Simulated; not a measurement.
A first try at a relaxation of cell and ions of HgTe, space group Cmcm, using the Python package of the program (0.2.0).

At the Python prompt:
```pycon
>>> import dft as az
>>> from ase import Atoms
>>> from ase.io import write
>>> from ase.neighborlist import neighbor_list
>>> import numpy as np
>>> XC = "LDA"
>>> MESH = (4, 4, 4)
>>> FORCE_TOL = 0.005
>>> def edges_and_angles(cell):
...     cell = np.asarray(cell)
...     a, b, c = np.linalg.norm(cell, axis=1)
...     cosines = cell[1] @ cell[2] / (b * c), cell[0] @ cell[2] / (a * c), cell[0] @ cell[1] / (a * b)
...     return (a, b, c, *np.degrees(np.arccos(cosines)))
...
>>> hgte = (
...     az.Lattice.of((2.992518, -3.466929, 0.0), (2.992518, 3.466929, 0.0), (0.0, 0.0, 5.798157))
...     .atom("Hg", (0.34305, 0.65695, 0.75))
...     .atom("Hg", (0.65695, 0.34305, 0.25))
...     .atom("Te", (0.784809, 0.215191, 0.75))
...     .atom("Te", (0.215191, 0.784809, 0.25))
... )
>>> hgte.resolved().tree()["lattice"]
((2.992518, -3.466929, 0.0), (2.992518, 3.466929, 0.0), (0.0, 0.0, 5.798157))
>>> # shape and ions at fixed volume
>>> job = (
...     hgte.calculation()
...     .functional(XC)
...     .pseudopotentials("paw")
...     .kpoints(*MESH)
...     .occupations(az.OccupationsMethod.FIXED)
...     .relax(force_tolerance=FORCE_TOL, max_steps=40, fix_cell=["volume"])
... )
>>> steps = []
>>> def collect(event):
...     if event["event"] == "relax_step":
...         steps.append(event["data"])
...
>>> done = job.session().plan().execute(on_event=collect)
DeckWarning: basis.ecutwfc = 420 eV, auto-derived from the records' recommended cutoffs: set by Hg (normal level)
RunWarning: iter 1: σ=0 fill of 36 bands saw a band overlap (occupied 10.2462 eV > unoccupied 8.1645 eV) — on an unconverged iterate often a transient of an unconverged empty band; one that stands at the close is told there (band_overlap_at_count); if the run [...]
RunWarning: the bands overlap at the fill by count (36 filled at each k-point of a channel): the highest filled level, 10.295408 eV at k-index 11, stands 1.2720 eV over the lowest empty one, 9.023452 eV at k-index 18, so that a fill of the lowest levels lies [...]
>>> summary = done.report
>>> summary["published_state_doubts"]
['band_overlap_at_count']
>>> summary["kweights"]
[0.015625, 0.03125, 0.015625, 0.0625, 0.125, 0.0625, 0.03125, 0.0625, 0.03125, 0.03125, 0.0625, 0.03125, 0.0625, 0.125, 0.0625, 0.03125, 0.0625, 0.03125, 0.015625, 0.03125, 0.015625]
>>> done.unlabelled_reasons
>>> print("step   energy (eV)     max comp. (eV/A)   P (GPa)  SCF")
step   energy (eV)     max comp. (eV/A)   P (GPa)  SCF
>>> for s in steps:
...     print(f"{s['step']:4d} {s['lagrangian_ev']:15.5f} {s['allowed_force_max_ev_ang']:12.4f} {s['pressure_gpa']:10.3f} {s['n_scf']:5d}")
...
   1    -40698.90184       0.2170     -4.178     7
   2    -40698.93683       0.0949     -3.162     6
   3    -40698.94930       0.0367     -2.653     6
   4    -40698.95335       0.1918     -1.852     6
   5    -40698.98937       0.0677     -1.588     5
   6    -40699.00995       0.0483      0.113     6
   7    -40699.01778       0.0647      0.295     6
   8    -40699.01889       0.0787      1.297     6
   9    -40699.02232       0.0157      1.520     5
  10    -40699.02231       0.0024      1.558     5
  11    -40699.02244       0.0062      1.550     7
  12    -40699.02246       0.0006      1.553     4
  13    -40699.02289       0.0005      1.556     5
>>> first, last = steps[0], steps[-1]
>>> symbols = [site.symbol for site in done.lattice.sites]
>>> print(f"energy gained {first['lagrangian_ev'] - last['lagrangian_ev']:.4f} eV in {len(steps) - 1} steps")
energy gained 0.1211 eV in 12 steps
>>> for label, vectors in (("before", first["cell_ang"]), ("after", done.lattice.cell_ang)):
...     print(label, "a b c (A) {:.4f} {:.4f} {:.4f}  angles {:.2f} {:.2f} {:.2f}".format(*edges_and_angles(vectors)), f" V = {abs(np.linalg.det(vectors)):.3f} A^3")
...
before a b c (A) 4.5798 4.5798 5.7982  angles 90.00 90.00 98.40  V = 120.310 A^3
after a b c (A) 4.5596 4.5596 6.1605  angles 90.00 90.00 110.05  V = 120.310 A^3
>>> print("final stress xx yy zz (GPa, compression positive):", np.round(np.diag(summary["stress_gpa"]), 3) + 0.0)
final stress xx yy zz (GPa, compression positive): [1.539 1.573 1.556]
>>> relaxed = Atoms(symbols, positions=[site.position_ang for site in done.lattice.sites], cell=done.lattice.cell_ang, pbc=True)
>>> write("relaxed.cif", relaxed, format="cif")
>>> change = np.array(last["positions_ang"]) @ np.linalg.inv(last["cell_ang"]) - np.array(first["positions_ang"]) @ np.linalg.inv(first["cell_ang"])
>>> moved = np.linalg.norm(change @ np.array(last["cell_ang"]), axis=1)
>>> print("displacement within the cell, strain taken out (A):", " ".join(f"{s}:{d:.3f}" for s, d in zip(symbols, moved)))
displacement within the cell, strain taken out (A): Hg:0.095 Hg:0.095 Te:0.427 Te:0.427
>>> print("relaxed fractional positions")
relaxed fractional positions
>>> for site in done.lattice.sites:
...     print(f"  {site.symbol:2s}", " ".join(f"{v % 1:8.5f}" for v in np.round(site.position_frac, 5)))
...
  Hg  0.35579  0.64421  0.75000
  Hg  0.64421  0.35579  0.25000
  Te  0.72761  0.27239  0.75000
  Te  0.27239  0.72761  0.25000
>>> final = Atoms(symbols, positions=last["positions_ang"], cell=done.lattice.cell_ang, pbc=True)
>>> i, j, d = neighbor_list("ijd", final, 4.5)
>>> print("neighbours within 1.1 times the shortest distance of each atom (A)")
neighbours within 1.1 times the shortest distance of each atom (A)
>>> for atom in range(len(final)):
...     near = [m for m in np.argsort(d) if i[m] == atom]
...     shell = [m for m in near if d[m] < 1.1 * d[near[0]]]
...     print(f"{symbols[atom]}{atom} ({len(shell)}):", ", ".join(f"{symbols[j[m]]} {d[m]:.3f}" for m in shell))
...
Hg0 (3): Te 2.778, Te 2.784, Te 2.784
Hg1 (3): Te 2.778, Te 2.784, Te 2.784
Te2 (3): Hg 2.778, Hg 2.784, Hg 2.784
Te3 (3): Hg 2.778, Hg 2.784, Hg 2.784
>>> print(f"free energy      {summary['free_energy_ev']:.5f} eV")
free energy      -40699.02289 eV
>>> print(f"per atom         {summary['free_energy_ev'] / len(done.lattice.sites):.5f} eV")
per atom         -10174.75572 eV
>>> print(f"SCF iterations   {summary['n_iterations']}  (converged: {summary['converged']})")
SCF iterations   5  (converged: True)
```

The session ran to its end, but the result can't be trusted. Why?

The fault: fixed occupations, though the bands overlap at this level of theory. The change:

```diff
--- before
+++ after
@@
 MESH = (4, 4, 4)
+OCCUPATIONS = "fermi_dirac"
+WIDTH_EV = 0.05
 FORCE_TOL = 0.005
@@
     .kpoints(*MESH)
-    .occupations(az.OccupationsMethod.FIXED)
+    .occupations(OCCUPATIONS, width=WIDTH_EV)
     .relax(force_tolerance=FORCE_TOL, max_steps=40, fix_cell=["volume"])
```

Typed at the interpreter:
```pycon
[earlier lines as before]
>>> OCCUPATIONS = "fermi_dirac"
>>> WIDTH_EV = 0.05
>>> FORCE_TOL = 0.005
>>> def edges_and_angles(cell):
...     cell = np.asarray(cell)
...     a, b, c = np.linalg.norm(cell, axis=1)
...     cosines = cell[1] @ cell[2] / (b * c), cell[0] @ cell[2] / (a * c), cell[0] @ cell[1] / (a * b)
...     return (a, b, c, *np.degrees(np.arccos(cosines)))
...
>>> hgte = (
...     az.Lattice.of((2.992518, -3.466929, 0.0), (2.992518, 3.466929, 0.0), (0.0, 0.0, 5.798157))
...     .atom("Hg", (0.34305, 0.65695, 0.75))
...     .atom("Hg", (0.65695, 0.34305, 0.25))
...     .atom("Te", (0.784809, 0.215191, 0.75))
...     .atom("Te", (0.215191, 0.784809, 0.25))
... )
>>> hgte.resolved().tree()["lattice"]
((2.992518, -3.466929, 0.0), (2.992518, 3.466929, 0.0), (0.0, 0.0, 5.798157))
>>> # shape and ions at fixed volume
>>> job = (
...     hgte.calculation()
...     .functional(XC)
...     .pseudopotentials("paw")
...     .kpoints(*MESH)
...     .occupations(OCCUPATIONS, width=WIDTH_EV)
...     .relax(force_tolerance=FORCE_TOL, max_steps=40, fix_cell=["volume"])
... )
>>> steps = []
>>> def collect(event):
...     if event["event"] == "relax_step":
...         steps.append(event["data"])
...
>>> done = job.session().plan().execute(on_event=collect)
DeckWarning: basis.ecutwfc = 420 eV, auto-derived from the records' recommended cutoffs: set by Hg (normal level)
>>> summary = done.report
>>> summary["published_state_doubts"]
[]
>>> summary["kweights"]
[0.015625, 0.03125, 0.015625, 0.0625, 0.125, 0.0625, 0.03125, 0.0625, 0.03125, 0.03125, 0.0625, 0.03125, 0.0625, 0.125, 0.0625, 0.03125, 0.0625, 0.03125, 0.015625, 0.03125, 0.015625]
>>> done.unlabelled_reasons
>>> print("step   energy (eV)     max comp. (eV/A)   P (GPa)  SCF")
step   energy (eV)     max comp. (eV/A)   P (GPa)  SCF
>>> for s in steps:
...     print(f"{s['step']:4d} {s['lagrangian_ev']:15.5f} {s['allowed_force_max_ev_ang']:12.4f} {s['pressure_gpa']:10.3f} {s['n_scf']:5d}")
...
   1    -40699.15945       0.2328     -4.801     6
   2    -40699.21911       0.0115     -3.254     6
   3    -40699.22704       0.0117     -2.659     5
   4    -40699.22905       0.0155     -2.500     4
   5    -40699.22927       0.0075     -2.390     5
   6    -40699.22931       0.0005     -2.396     4
   7    -40699.22923       0.0007     -2.398     5
>>> first, last = steps[0], steps[-1]
>>> symbols = [site.symbol for site in done.lattice.sites]
>>> print(f"energy gained {first['lagrangian_ev'] - last['lagrangian_ev']:.4f} eV in {len(steps) - 1} steps")
energy gained 0.0698 eV in 6 steps
>>> for label, vectors in (("before", first["cell_ang"]), ("after", done.lattice.cell_ang)):
...     print(label, "a b c (A) {:.4f} {:.4f} {:.4f}  angles {:.2f} {:.2f} {:.2f}".format(*edges_and_angles(vectors)), f" V = {abs(np.linalg.det(vectors)):.3f} A^3")
...
before a b c (A) 4.5798 4.5798 5.7982  angles 90.00 90.00 98.40  V = 120.310 A^3
after a b c (A) 4.6233 4.6233 5.7785  angles 90.00 90.00 103.08  V = 120.310 A^3
>>> print("final stress xx yy zz (GPa, compression positive):", np.round(np.diag(summary["stress_gpa"]), 3) + 0.0)
final stress xx yy zz (GPa, compression positive): [-2.4   -2.401 -2.393]
>>> relaxed = Atoms(symbols, positions=[site.position_ang for site in done.lattice.sites], cell=done.lattice.cell_ang, pbc=True)
>>> write("relaxed.cif", relaxed, format="cif")
>>> change = np.array(last["positions_ang"]) @ np.linalg.inv(last["cell_ang"]) - np.array(first["positions_ang"]) @ np.linalg.inv(first["cell_ang"])
>>> moved = np.linalg.norm(change @ np.array(last["cell_ang"]), axis=1)
>>> print("displacement within the cell, strain taken out (A):", " ".join(f"{s}:{d:.3f}" for s, d in zip(symbols, moved)))
displacement within the cell, strain taken out (A): Hg:0.024 Hg:0.024 Te:0.204 Te:0.204
>>> print("relaxed fractional positions")
relaxed fractional positions
>>> for site in done.lattice.sites:
...     print(f"  {site.symbol:2s}", " ".join(f"{v % 1:8.5f}" for v in np.round(site.position_frac, 5)))
...
  Hg  0.34641  0.65359  0.75000
  Hg  0.65359  0.34641  0.25000
  Te  0.75662  0.24338  0.75000
  Te  0.24338  0.75662  0.25000
>>> final = Atoms(symbols, positions=last["positions_ang"], cell=done.lattice.cell_ang, pbc=True)
>>> i, j, d = neighbor_list("ijd", final, 4.5)
>>> print("neighbours within 1.1 times the shortest distance of each atom (A)")
neighbours within 1.1 times the shortest distance of each atom (A)
>>> for atom in range(len(final)):
...     near = [m for m in np.argsort(d) if i[m] == atom]
...     shell = [m for m in near if d[m] < 1.1 * d[near[0]]]
...     print(f"{symbols[atom]}{atom} ({len(shell)}):", ", ".join(f"{symbols[j[m]]} {d[m]:.3f}" for m in shell))
...
Hg0 (5): Te 2.948, Te 2.948, Te 2.970, Te 2.984, Te 2.984
Hg1 (5): Te 2.948, Te 2.948, Te 2.970, Te 2.984, Te 2.984
Te2 (5): Hg 2.948, Hg 2.948, Hg 2.970, Hg 2.984, Hg 2.984
Te3 (5): Hg 2.948, Hg 2.948, Hg 2.970, Hg 2.984, Hg 2.984
>>> print(f"free energy      {summary['free_energy_ev']:.5f} eV")
free energy      -40699.22923 eV
>>> print(f"per atom         {summary['free_energy_ev'] / len(done.lattice.sites):.5f} eV")
per atom         -10174.80731 eV
>>> print(f"SCF iterations   {summary['n_iterations']}  (converged: {summary['converged']})")
SCF iterations   5  (converged: True)
```

File `relaxed.cif` afterwards:
```cif
data_image0
_chemical_formula_structural       Hg2Te2
_chemical_formula_sum              "Hg2 Te2"
_cell_length_a       4.6232572426303795
_cell_length_b       4.6232572426303795
_cell_length_c       5.778485817956267
_cell_angle_alpha    90.0
_cell_angle_beta     90.0
_cell_angle_gamma    103.07544197400735

_space_group_name_H-M_alt    "P 1"
_space_group_IT_number       1

loop_
  _space_group_symop_operation_xyz
  'x, y, z'

loop_
  _atom_site_type_symbol
  _atom_site_label
  _atom_site_symmetry_multiplicity
  _atom_site_fract_x
  _atom_site_fract_y
  _atom_site_fract_z
  _atom_site_occupancy
  Hg  Hg1       1.0  0.3464106341003465  0.6535893658996538  0.7499999999999999  1.0000
  Hg  Hg2       1.0  0.6535893658996537  0.3464106341003464  0.25  1.0000
  Te  Te1       1.0  0.7566150814395141  0.24338491856048597  0.7499999999999999  1.0000
  Te  Te2       1.0  0.2433849185604861  0.7566150814395142  0.25  1.0000
```

Reading the output:
- Total energies depend on the potentials; only differences at equal settings carry meaning.
- Part of the cell is held or a pressure is applied, so the end point needn't be the zero-pressure lattice.
- The mesh is modest for a metal, so energies can be off by several to tens of meV an atom and pressures by half a GPa or more; differences at equal mesh fare better.
- Energies along a relaxation are free energies. 
- Edges and angles are those of the cell as typed, here a primitive one, not of the conventional cell.
- Spin-orbit coupling, which matters for elements this heavy, is left out.
- The structure comes from a database of computed cells and needn't be a stable or known phase.
- Warnings are shown shortened and without file and line.
- Hardware and time: 52 s on 1 thread of Arm Neoverse N1 (shared host), peak memory 0.53 GiB.

(Lines on the test bed's own set-up are left out of the output.)
